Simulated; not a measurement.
# Te5P: one candidate of a structure search, part 2 of 3

Where does this trial cell of Te5P go when cell and atoms are let free?

DFT PBE, scalar-relativistic, plane waves, PAW. Earlier steps stand in the parts before.

## (3) Final relaxation

The input, input.yaml:

```yaml
crystal:
  lattice:
    - [0.0, 4.559464, 4.559464]
    - [4.559464, 0.0, 4.559464]
    - [4.559464, 4.559464, 0.0]
  atoms:
    - { symbol: Te, position: [0.75, 0.75, 0.75] }
    - { symbol: Te, position: [0.37588916, 0.37588916, 0.87233251] }
    - { symbol: Te, position: [0.37588916, 0.87233251, 0.37588916] }
    - { symbol: Te, position: [0.37588916, 0.37588916, 0.37588916] }
    - { symbol: Te, position: [0.87233251, 0.37588916, 0.37588916] }
    - { symbol: P, position: [0.0, 0.0, 0.0] }
basis:
  ecutwfc: 420
kpoints:
  mp_grid: { grid: [8, 8, 8] }
hamiltonian:
  xc: pbe
scf:
  occupations: { method: gaussian, width: 0.1 }
output:
  forces: true
  stress: true
  eigenvalues: true
  write_density: true
  write_potential: true
  elf: true
  volumetric_format: npy
relax:
  adjacent_minimum: "off"
  f_tol: 0.01
  max_steps: 80
  cell: { stress_tol: 0.05 }
```

Run with:

```
$ dft run input.yaml --threads 1 --pin off --max-ram 2560MiB --backend cpu --events-out ev --progress --plain --runs-dir out
```

What it wrote:

```text
Warning: RAYON_NUM_THREADS=1 ignored (pool sized by the plan → 1); use --threads N
Engine: dft, aarch64-unknown-linux-gnu
Pseudopotentials: kind: paw
Pseudopotential: Te, paw, valence charge 16, recommended cutoff 420 eV (normal), Te.paw
Pseudopotential: P, paw, valence charge 5, recommended cutoff 420 eV (normal), P.paw
Functional definition: PBE
  parameter kappa = 0.804
  parameter beta = 0.06672455060314922
  exchange = pbe_x(kappa = kappa, mu = beta*pi^2/3)
  correlation = pbe_c(beta = beta)
Crystal: 6 atoms, lattice volume = 189.571 Å³
Basis set: ecut = 420 eV, 3719 PW (Γ), exchange–correlation on 90×90×90 points (8 copies of the dense FFT grid, shifted against one another)
Bands: 51, of which v1, the nominal top of the filled ones, is band 43 counted from 1 (42 counted from 0)
Symmetry: 24 space group operations
Space group: F-43m (ITA 216), of the structure as read, at distance tolerance 5.7e-5 Å
k-points: 29 of 512 (time reversal used)
Non-local potential: Te, projectors of the file, l = 0: 2, l = 1: 2, l = 2: 2, l = 3: 2
Non-local potential: P, projectors of the file, l = 0: 2, l = 1: 2, l = 2: 2
PAW form: soft (Blöchl's): semilocal exchange-correlation on the pseudo side does not see the compensation charge
PAW one-centre angular grid: Te, 590 points (default); XC on 64 Gauss nodes
PAW one-centre angular grid: P, 110 points (default); XC on 64 Gauss nodes
Initial density: superposition of atomic densities (neutral atoms: chi_scale 0, normalization atom), corrected by the library's trained network
Initial wavefunctions: pseudopotential atomic-orbital guess
Functional: x = pbe(κ = 0.804, μ = 0.2195149727645171), c = pbe(β = 0.06672455060314922)
SCF iter   1: F=—  HF=-35650.171010 eV  |F-HF|=—  |Δ(HF+E_count)|=         —  Δρ=2.81e-3  dr2=5.10e-2  ethr=1.77e-3  ⟨swp⟩=12.2  Hψ=6839  notcnv=0
preconditioner: auto → Kerker (q_TF=auto, 2.387 Å⁻¹)  [metal: Δε(μ)=0.004 eV  Ē_g=7.324 eV  σ=0.100 eV  W_gap=0.02  n_scr=58 (ndim 8)  ℏωp=16.0 eV  f_vac=0.000  D(μ)=9.53/eV (n_scr^D=88)]
SCF iter   2: F=—  HF=-35650.166777 eV  |F-HF|=—  |Δ(HF+E_count)|=   4.23e-3  Δρ=1.53e-3  dr2=1.34e-2  ethr=6.00e-5  ⟨swp⟩=1.9  Hψ=1972  notcnv=0  defer=7
SCF iter   3: F=—  HF=-35650.165796 eV  |F-HF|=—  |Δ(HF+E_count)|=   9.81e-4  Δρ=2.71e-4  dr2=3.05e-4  ethr=1.58e-5  ⟨swp⟩=1.9  Hψ=1568  notcnv=0  defer=7
SCF iter   4: F=—  HF=-35650.165774 eV  |F-HF|=—  |Δ(HF+E_count)|=   2.25e-5  Δρ=1.07e-4  dr2=3.99e-5  ethr=3.59e-7  ⟨swp⟩=3.0  Hψ=3066  notcnv=0  defer=7
SCF iter   5: F=—  HF=-35650.165807 eV  |F-HF|=—  |Δ(HF+E_count)|=   3.28e-5  Δρ=3.23e-5  dr2=3.17e-6  ethr=4.69e-8  ⟨swp⟩=2.0  Hψ=1556  notcnv=0  defer=7
SCF iter   6: F=—  HF=-35650.165807 eV  |F-HF|=—  |Δ(HF+E_count)|=   6.59e-7  Δρ=1.08e-5  dr2=3.70e-7  ethr=3.73e-9  ⟨swp⟩=2.0  Hψ=1951  notcnv=0  defer=7
SCF iter   7: F=-35650.165808 eV  HF=-35650.165808 eV  |F-HF|=1.53e-8  |Δ(HF+E_count)|=   6.08e-8  Δρ=2.41e-6  dr2=1.75e-8  ethr=1.18e-10  ⟨swp⟩=17.4  Hψ=10765  notcnv=0
SCF 1 converged in 7 iterations: F = -35650.165808 eV  dr2 = 1.75e-8
relax step   1: F+E_penalty+E_count = -35650.16580750 eV  Δ(F+E_penalty+E_count) = +0.000e0 eV  max|allowed force component| = 2.194e-2 eV/Å  Δτ_max = 0.0000 Å  P = -3.756 GPa  Ω = 189.571 Å³  (7 SCF iters, dr2 threshold 1.00e-7 eV, accepted)
Crystal: 6 atoms, lattice volume = 171.356 Å³
Basis set: ecut = 420 eV, 3383 PW (Γ), exchange–correlation on 90×90×90 points (8 copies of the dense FFT grid, shifted against one another)
Initial density: handed on by an earlier stage of this run
Initial wavefunctions: those handed on with the density
iter 1 solved again at ethr=1.72e-4 eV; its pass at ethr=3.10e-3 eV (dr2=1.46e-1 eV) is discarded
SCF iter   1: F=—  HF=-35650.414840 eV  |F-HF|=—  |Δ(HF+E_count)|=         —  Δρ=4.59e-3  dr2=1.45e-1  ethr=1.72e-4  ⟨swp⟩=1.9  Hψ=7590  notcnv=0
preconditioner: auto → Kerker (q_TF=auto, 2.427 Å⁻¹)  [metal: Δε(μ)=0.031 eV  Ē_g=7.737 eV  σ=0.100 eV  W_gap=0.18  n_scr=50 (ndim 8)  ℏωp=16.8 eV  f_vac=0.000  D(μ)=7.81/eV (n_scr^D=64)]
SCF iter   2: F=—  HF=-35650.405549 eV  |F-HF|=—  |Δ(HF+E_count)|=   9.29e-3  Δρ=2.61e-3  dr2=4.75e-2  ethr=1.70e-4  ⟨swp⟩=1.0  Hψ=1480  notcnv=0
SCF iter   3: F=—  HF=-35650.401057 eV  |F-HF|=—  |Δ(HF+E_count)|=   4.49e-3  Δρ=2.50e-4  dr2=1.85e-4  ethr=5.58e-5  ⟨swp⟩=1.5  Hψ=1536  notcnv=0
SCF iter   4: F=—  HF=-35650.401137 eV  |F-HF|=—  |Δ(HF+E_count)|=   7.98e-5  Δρ=7.89e-5  dr2=1.84e-5  ethr=2.18e-7  ⟨swp⟩=3.9  Hψ=3280  notcnv=0
SCF iter   5: F=—  HF=-35650.401134 eV  |F-HF|=—  |Δ(HF+E_count)|=   3.61e-6  Δρ=2.90e-5  dr2=1.78e-6  ethr=2.16e-8  ⟨swp⟩=3.0  Hψ=2946  notcnv=0
SCF iter   6: F=-35650.401134 eV  HF=-35650.401134 eV  |F-HF|=5.11e-8  |Δ(HF+E_count)|=   3.67e-7  Δρ=9.20e-6  dr2=2.03e-7  ethr=7.06e-10  ⟨swp⟩=15.4  Hψ=11177  notcnv=0
SCF 2 converged in 6 iterations: F = -35650.401134 eV  dr2 = 2.03e-7
relax step   2: F+E_penalty+E_count = -35650.40113405 eV  Δ(F+E_penalty+E_count) = -2.353e-1 eV  max|allowed force component| = 4.866e-2 eV/Å  Δτ_max = 0.0067 Å  P = +0.107 GPa  Ω = 171.356 Å³  energy of the carried Pulay correction = +2.835e-3 eV  (6 SCF iters, dr2 threshold 6.00e-7 eV, accepted)
Crystal: 6 atoms, lattice volume = 171.659 Å³
iter 1 solved again at ethr=2.07e-7 eV; its pass at ethr=3.10e-3 eV (dr2=1.76e-4 eV) is discarded
SCF iter   1: F=—  HF=-35650.403198 eV  |F-HF|=—  |Δ(HF+E_count)|=         —  Δρ=3.37e-4  dr2=2.72e-4  ethr=2.07e-7  ⟨swp⟩=3.4  Hψ=7477  notcnv=0
preconditioner: auto → Kerker (q_TF=auto, 2.427 Å⁻¹)  [metal: Δε(μ)=0.007 eV  Ē_g=7.732 eV  σ=0.100 eV  W_gap=0.04  n_scr=50 (ndim 8)  ℏωp=16.8 eV  f_vac=0.000  D(μ)=7.95/eV (n_scr^D=64)]
SCF iter   2: F=—  HF=-35650.403194 eV  |F-HF|=—  |Δ(HF+E_count)|=   4.07e-6  Δρ=2.19e-4  dr2=1.20e-4  ethr=2.07e-7  ⟨swp⟩=1.1  Hψ=1483  notcnv=0
SCF iter   3: F=—  HF=-35650.403207 eV  |F-HF|=—  |Δ(HF+E_count)|=   1.26e-5  Δρ=1.81e-5  dr2=9.98e-7  ethr=1.42e-7  ⟨swp⟩=2.0  Hψ=1897  notcnv=0
iter 4 did not close the SCF: its close was put off for the readings that it lacked (scf_convergence_deferred on its scf_iter line)
SCF iter   4: F=-35650.403207 eV  HF=-35650.403207 eV  |F-HF|=8.88e-9  |Δ(HF+E_count)|=   1.05e-8  Δρ=7.16e-6  dr2=1.05e-7  ethr=1.17e-9  ⟨swp⟩=2.6  Hψ=2322  notcnv=0
iter 5 did not close the SCF: its close was put off for the readings that it lacked (scf_convergence_deferred on its scf_iter line)
SCF iter   5: F=-35650.403207 eV  HF=-35650.403207 eV  |F-HF|=1.22e-9  |Δ(HF+E_count)|=   3.06e-8  Δρ=1.73e-6  dr2=5.48e-9  ethr=1.23e-10  ⟨swp⟩=2.0  Hψ=2013  notcnv=0
SCF iter   6: F=-35650.403207 eV  HF=-35650.403207 eV  |F-HF|=7.28e-11  |Δ(HF+E_count)|=   2.17e-9  Δρ=3.82e-7  dr2=2.53e-10  ethr=6.45e-12  ⟨swp⟩=9.1  Hψ=9939  notcnv=0
SCF 3 converged in 6 iterations: F = -35650.403207 eV  dr2 = 2.53e-10
relax step   3: F+E_penalty+E_count = -35650.40320707 eV  Δ(F+E_penalty+E_count) = -2.073e-3 eV  max|allowed force component| = 9.866e-3 eV/Å  Δτ_max = 0.0103 Å  P = +0.008 GPa  Ω = 171.659 Å³  energy of the carried Pulay correction = +2.786e-3 eV  (6 SCF iters, dr2 threshold 1.48e-7 eV, accepted)
Initial wavefunctions: pseudopotential atomic-orbital guess (no wavefunctions were taken with the density)
iter 1 solved again at ethr=8.65e-7 eV; its pass at ethr=3.10e-3 eV (dr2=7.35e-4 eV) is discarded
SCF iter   1: F=—  HF=-35650.400550 eV  |F-HF|=—  |Δ(HF+E_count)|=         —  Δρ=8.07e-5  dr2=1.61e-6  ethr=8.65e-7  ⟨swp⟩=4.0  Hψ=10729  notcnv=0
eigensolver tolerance schedule: the retry pair's looser diagonalisation over-reported the residual by 454.35 of it (diagonalisation noise at 0.15 of the residual, at the tolerance the schedule requests for it); recorded, not acted on — ethr = c·dr2/N_el stays at c = 1.0e-1
SCF iter   2: F=—  HF=-35650.400574 eV  |F-HF|=—  |Δ(HF+E_count)|=   2.41e-5  Δρ=4.08e-5  dr2=4.15e-7  ethr=1.90e-9  ⟨swp⟩=2.6  Hψ=2838  notcnv=0
SCF iter   3: F=—  HF=-35650.400575 eV  |F-HF|=—  |Δ(HF+E_count)|=   1.02e-6  Δρ=8.85e-6  dr2=4.44e-8  ethr=4.88e-10  ⟨swp⟩=2.1  Hψ=2747  notcnv=0
SCF iter   4: F=—  HF=-35650.400575 eV  |F-HF|=—  |Δ(HF+E_count)|=   3.29e-8  Δρ=9.84e-7  dr2=3.95e-9  ethr=5.22e-11  ⟨swp⟩=2.0  Hψ=2006  notcnv=0
SCF iter   5: F=—  HF=-35650.400575 eV  |F-HF|=—  |Δ(HF+E_count)|=  2.04e-10  Δρ=4.31e-7  dr2=7.77e-10  ethr=4.65e-12  ⟨swp⟩=2.0  Hψ=1741  notcnv=0
SCF iter   6: F=-35650.400575 eV  HF=-35650.400575 eV  |F-HF|=3.64e-11  |Δ(HF+E_count)|=  1.46e-11  Δρ=6.48e-8  dr2=1.96e-11  ethr=1.00e-12  ⟨swp⟩=10.0  Hψ=8811  notcnv=0
SCF 4 converged in 6 iterations: F = -35650.400575 eV  dr2 = 1.96e-11
relax step   4: F+E_penalty+E_count = -35650.40057543 eV  Δ(F+E_penalty+E_count) = +2.632e-3 eV  max|allowed force component| = 9.863e-3 eV/Å  Δτ_max = 0.0000 Å  P = +0.003 GPa  Ω = 171.659 Å³  stress off target by 3.17e-3 GPa  SCF on the basis re-selected at this cell (its energy is not comparable with the rows above)  (6 SCF iters)
basis re-selected at this cell: Δ(F+E_penalty+E_count) = +2.632e-3 eV, ΔP = -0.004 GPa vs the last step (what re-selecting the basis moved, of the pressure what is left beyond the Pulay correction that the steps carried, after the strain that the cell walked since its last selection, with what the two solves' SCF thresholds leave and, on support functions, any second-order correction that the steps lacked; it is no measure of the basis error at this ecutwfc). This SCF's stress stands 3.17e-3 GPa from its target on what of the cell is left free (relax.cell.stress_tol is 5.00e-2 GPa) and its largest allowed force component is 9.86e-3 eV/Å (relax.f_tol is 1.00e-2 eV/Å): within both
SCF converged after 6 iterations
Free energy (F): -35650.400575 eV
Harris-Foulkes:  -35650.400575 eV  (|F-HF|=3.64e-11)
Internal energy: -35650.360820 eV  (E = F + TS)
E sigma→0 (E₀):  -35650.380698 eV
Entropy (-TS):   -0.039756 eV (-6.626 meV/atom)
Fermi energy:    9.756766 eV
--- Per-component energies (eV) ---
  E_band       = -1230.893617
  E_kinetic    = 965.017621
  E_local      = -6324.564183  (includes V_loc(G=0)·N_el)
  E_nonlocal   = -1519.554778
  E_hartree    = 4063.501485
  E_xc         = -678.554783
  E_vxc        = -575.610465  (∫ρ·V_xc dr)
  E_paw        = -23878.381396  (= ΣΔE_a)
  E_vpaw       = -1903.183754  (= ΣTr[D̂ρ^β])
  E_aug_tail   = -0.000948  (compensation charges beyond the density's cutoff)
  E_ewald      = -8277.823837
  E_smearing   = -0.039756  (= −TS)
  E_closure    = 0.000000  (closes the sum)
  Σ components = -35650.400575   (vs F -35650.400575, Δ=0.00e0)
--- Forces (eV/Å), atoms counted from 1 ---
  atom   1  Te    -0.00000000     0.00000000     0.00000000
  atom   2  Te     0.00986329     0.00986329    -0.00986329
  atom   3  Te     0.00986329    -0.00986329     0.00986329
  atom   4  Te    -0.00986329    -0.00986329    -0.00986329
  atom   5  Te    -0.00986329     0.00986329     0.00986329
  atom   6  P      0.00000000    -0.00000000    -0.00000000
  max |Σ_I F_I| component: 2.02e-17 eV/Å
--- Stress (GPa, compression-positive) ---
        0.003166       0.000000       0.000000
        0.000000       0.003166       0.000000
        0.000000      -0.000000       0.003166
  P = ⅓ Tr σ = 0.0032 GPa (0.032 kbar)
--- Band table (eV; the first three rows and the last of 29) ---
  k-point 0: bands = ["-27.8797", "-27.8510", "-27.8510", "-27.8510", "-27.8457", "-27.8457", "-27.7925", "-27.7925", "-27.7925", "-27.7774", "-27.7774", "-27.7774", "-27.7749", "-27.7749", "-27.7749", "-27.7656", "-27.7656", "-27.7467", "-27.7467", "-27.7467", "-26.9122", "-26.9122", "-26.9110", "-26.9110", "-26.9110", "-4.4315", "-0.5787", "-0.5787", "-0.5787", "-0.4144", "0.9346", "2.4317", "4.5545", "4.5545", "4.5545", "6.3325", "6.3325", "7.6403", "7.6403", "7.6403", "10.2332", "10.2332", "10.2332", "11.5037", "11.5037", "11.5037", "13.4038", "13.4038", "13.4038", "14.1849", "16.0982"]
  k-point 1: bands = ["-27.8777", "-27.8502", "-27.8497", "-27.8497", "-27.8438", "-27.8438", "-27.7951", "-27.7927", "-27.7927", "-27.7777", "-27.7772", "-27.7772", "-27.7758", "-27.7758", "-27.7749", "-27.7658", "-27.7658", "-27.7488", "-27.7488", "-27.7467", "-26.9122", "-26.9122", "-26.9110", "-26.9110", "-26.9110", "-4.3632", "-0.9080", "-0.5969", "-0.5969", "-0.4147", "0.9326", "2.6995", "4.6459", "4.6459", "4.7787", "6.1908", "6.1908", "7.8703", "7.9712", "7.9712", "9.7923", "10.1401", "10.1401", "11.1533", "11.1533", "11.5153", "12.7857", "13.2674", "13.2674", "14.5531", "16.3562"]
  k-point 2: bands = ["-27.8730", "-27.8483", "-27.8483", "-27.8469", "-27.8361", "-27.8361", "-27.8027", "-27.7937", "-27.7937", "-27.7804", "-27.7804", "-27.7781", "-27.7751", "-27.7751", "-27.7749", "-27.7664", "-27.7664", "-27.7540", "-27.7540", "-27.7467", "-26.9122", "-26.9122", "-26.9110", "-26.9110", "-26.9110", "-4.1673", "-1.5519", "-0.6392", "-0.6392", "-0.4433", "0.8876", "3.2159", "4.8167", "4.8167", "5.4955", "6.1348", "6.1348", "8.3007", "8.6320", "8.6320", "9.1028", "9.5418", "9.5418", "10.8209", "10.8209", "11.4346", "11.5438", "12.9595", "12.9595", "15.1092", "16.2391"]
  k-point 28: bands = ["-27.8492", "-27.8484", "-27.8394", "-27.8393", "-27.8156", "-27.8151", "-27.8149", "-27.8141", "-27.7934", "-27.7931", "-27.7862", "-27.7861", "-27.7743", "-27.7742", "-27.7688", "-27.7687", "-27.7663", "-27.7658", "-27.7590", "-27.7589", "-26.9122", "-26.9122", "-26.9110", "-26.9110", "-26.9110", "-3.0377", "-3.0241", "-1.3288", "-0.9783", "-0.2150", "0.7535", "4.8010", "4.9260", "6.4068", "6.6281", "7.1063", "7.1676", "7.2664", "7.2722", "8.7959", "9.0941", "10.0728", "10.1276", "10.1536", "10.2089", "10.3348", "10.3659", "10.8591", "10.8772", "15.6358", "15.7967"]
--- Relaxed structure (3 steps of the walk, 3 accepted, 1 SCFs on fresh bases) ---
  F+E_penalty+E_count = -35650.40057543 eV   max|allowed force component| = 9.863e-3 eV/Å   (the final SCF, on the basis selected at the relaxed cell)
  cell:  # Å, volume = 171.6586 Å³
    - [7.133520846053828e-34, 4.4110822434060095, 4.4110822434060095]
    - [4.4110822434060095, 3.0572232197373556e-34, 4.4110822434060095]
    - [4.4110822434060095, 4.4110822434060095, -3.261038101053178e-33]
  atoms:
    - { symbol: Te, position: [0.7499999999999999, 0.7499999999999999, 0.7499999999999999] }
    - { symbol: Te, position: [0.3748097095544218, 0.3748097095544218, 0.8755708713367347] }
    - { symbol: Te, position: [0.3748097095544218, 0.8755708713367347, 0.3748097095544217] }
    - { symbol: Te, position: [0.3748097095544218, 0.3748097095544218, 0.3748097095544218] }
    - { symbol: Te, position: [0.8755708713367347, 0.3748097095544218, 0.3748097095544217] }
    - { symbol: P, position: [3.010024586389741e-17, 2.9973423685093286e-17, 3.008439309154689e-17] }
```

Wall time 3.3 min (1 thread of Arm Neoverse N1, shared host); peak memory 0.56 GiB.

Step by step:

| step | E - E(step 1) (eV/cell) | largest force component (eV/Å) | pressure (GPa) | volume (Å³) |
| --- | --- | --- | --- | --- |
| 1 | 0.0000 | 0.0219 | -3.76 | 189.57 |
| 2 | -0.2353 | 0.0487 | 0.11 | 171.36 |
| 3 | -0.2374 | 0.0099 | 0.01 | 171.66 |
| 4 | -0.2348 | 0.0099 | 0.00 | 171.66 |

Step 1 is the start. Step 4 repeats the geometry before it on a plane-wave basis chosen anew for that cell, so its energy need not be comparable with the rows above.

Lengths and angles in the start's conventional setting:

|  | before | after | change |
| --- | --- | --- | --- |
| a (Å) | 9.119 | 8.822 | -3.3 % |
| b (Å) | 9.119 | 8.822 | -3.3 % |
| c (Å) | 9.119 | 8.822 | -3.3 % |
| volume (Å³/atom) | 31.60 | 28.61 | -9.4 % |
| shortest distance (Å) | 3.201 | 3.114 | -2.7 % |
| space group (0.01 Å) | F-43m | F-43m | same |

The run keeps the 24 symmetry operations of the start, so it could not have lowered the symmetry.

The maps below are laid out on this run's own conventional cell (a, b, c = 8.822, 8.822, 8.822 Å).

Density in a lattice plane of the grid's cell (edges 8.82 and 8.82 Å, at 0.125 of the third edge), which holds Te.

Values in e/Å³, 12 rows by 12 columns:
```
0.16 0.11 0.08 0.36 5.71 5.72 0.38 0.11 0.09 0.08 0.06 0.10
0.06 0.08 0.10 0.39 5.72 5.71 0.35 0.09 0.16 0.24 0.14 0.06
0.12 0.36 0.39 0.26 0.39 0.36 0.12 0.08 0.24 0.43 0.24 0.08
0.35 5.71 5.73 0.39 0.10 0.08 0.06 0.06 0.14 0.24 0.16 0.09
0.37 5.72 5.71 0.36 0.08 0.11 0.16 0.10 0.06 0.08 0.09 0.11
0.25 0.37 0.35 0.12 0.06 0.16 0.30 0.16 0.06 0.12 0.35 0.38
0.38 0.11 0.09 0.08 0.06 0.10 0.16 0.11 0.08 0.36 5.71 5.72
0.35 0.09 0.16 0.24 0.14 0.06 0.06 0.08 0.10 0.39 5.72 5.71
0.12 0.08 0.24 0.43 0.24 0.08 0.12 0.36 0.39 0.26 0.39 0.36
0.06 0.06 0.14 0.24 0.16 0.09 0.35 5.71 5.73 0.39 0.10 0.08
0.16 0.10 0.06 0.08 0.09 0.11 0.37 5.72 5.71 0.36 0.08 0.11
0.30 0.16 0.06 0.12 0.35 0.38 0.25 0.37 0.35 0.12 0.06 0.16
```
Columns run along the first of these edges and rows up along the second, over one cell in 12 and 12 even steps from the bottom left corner. Atoms in the plane (fractional): Te at (0.13, 0.63), Te at (0.63, 0.13), Te at (0.37, 0.87), Te at (0.87, 0.37).

ELF in the same plane.

Values, 12 rows by 12 columns:
```
0.57 0.31 0.13 0.55 0.17 0.16 0.52 0.15 0.14 0.16 0.12 0.33
0.11 0.13 0.16 0.51 0.17 0.17 0.55 0.14 0.43 0.59 0.49 0.12
0.34 0.55 0.51 0.42 0.51 0.55 0.34 0.16 0.59 0.57 0.59 0.16
0.55 0.17 0.17 0.51 0.16 0.13 0.11 0.12 0.49 0.59 0.43 0.14
0.52 0.16 0.17 0.55 0.13 0.31 0.58 0.33 0.12 0.16 0.14 0.15
0.41 0.52 0.55 0.34 0.11 0.57 0.78 0.58 0.11 0.34 0.55 0.52
0.52 0.15 0.14 0.16 0.12 0.33 0.57 0.31 0.13 0.55 0.17 0.16
0.55 0.14 0.43 0.59 0.49 0.12 0.11 0.13 0.16 0.51 0.17 0.17
0.34 0.16 0.59 0.57 0.59 0.16 0.34 0.55 0.51 0.42 0.51 0.55
0.11 0.12 0.49 0.59 0.43 0.14 0.55 0.17 0.17 0.51 0.16 0.13
0.58 0.33 0.12 0.16 0.14 0.15 0.52 0.16 0.17 0.55 0.13 0.31
0.78 0.58 0.11 0.34 0.55 0.52 0.41 0.52 0.55 0.34 0.11 0.57
```
Columns run along the first of these edges and rows up along the second, over one cell in 12 and 12 even steps from the bottom left corner. Atoms in the plane (fractional): Te at (0.13, 0.63), Te at (0.63, 0.13), Te at (0.37, 0.87), Te at (0.87, 0.37).

Both are smooth fields of the valence electrons: close to the nuclei they are not physical.

Maxima of ELF outside the ion cores: 0.86 in the shell around P, 0.8 Å from P; 0.63 beside Te, off the lines to its neighbours, 1.3 Å from Te.

(Continued in part 3 of 3.)
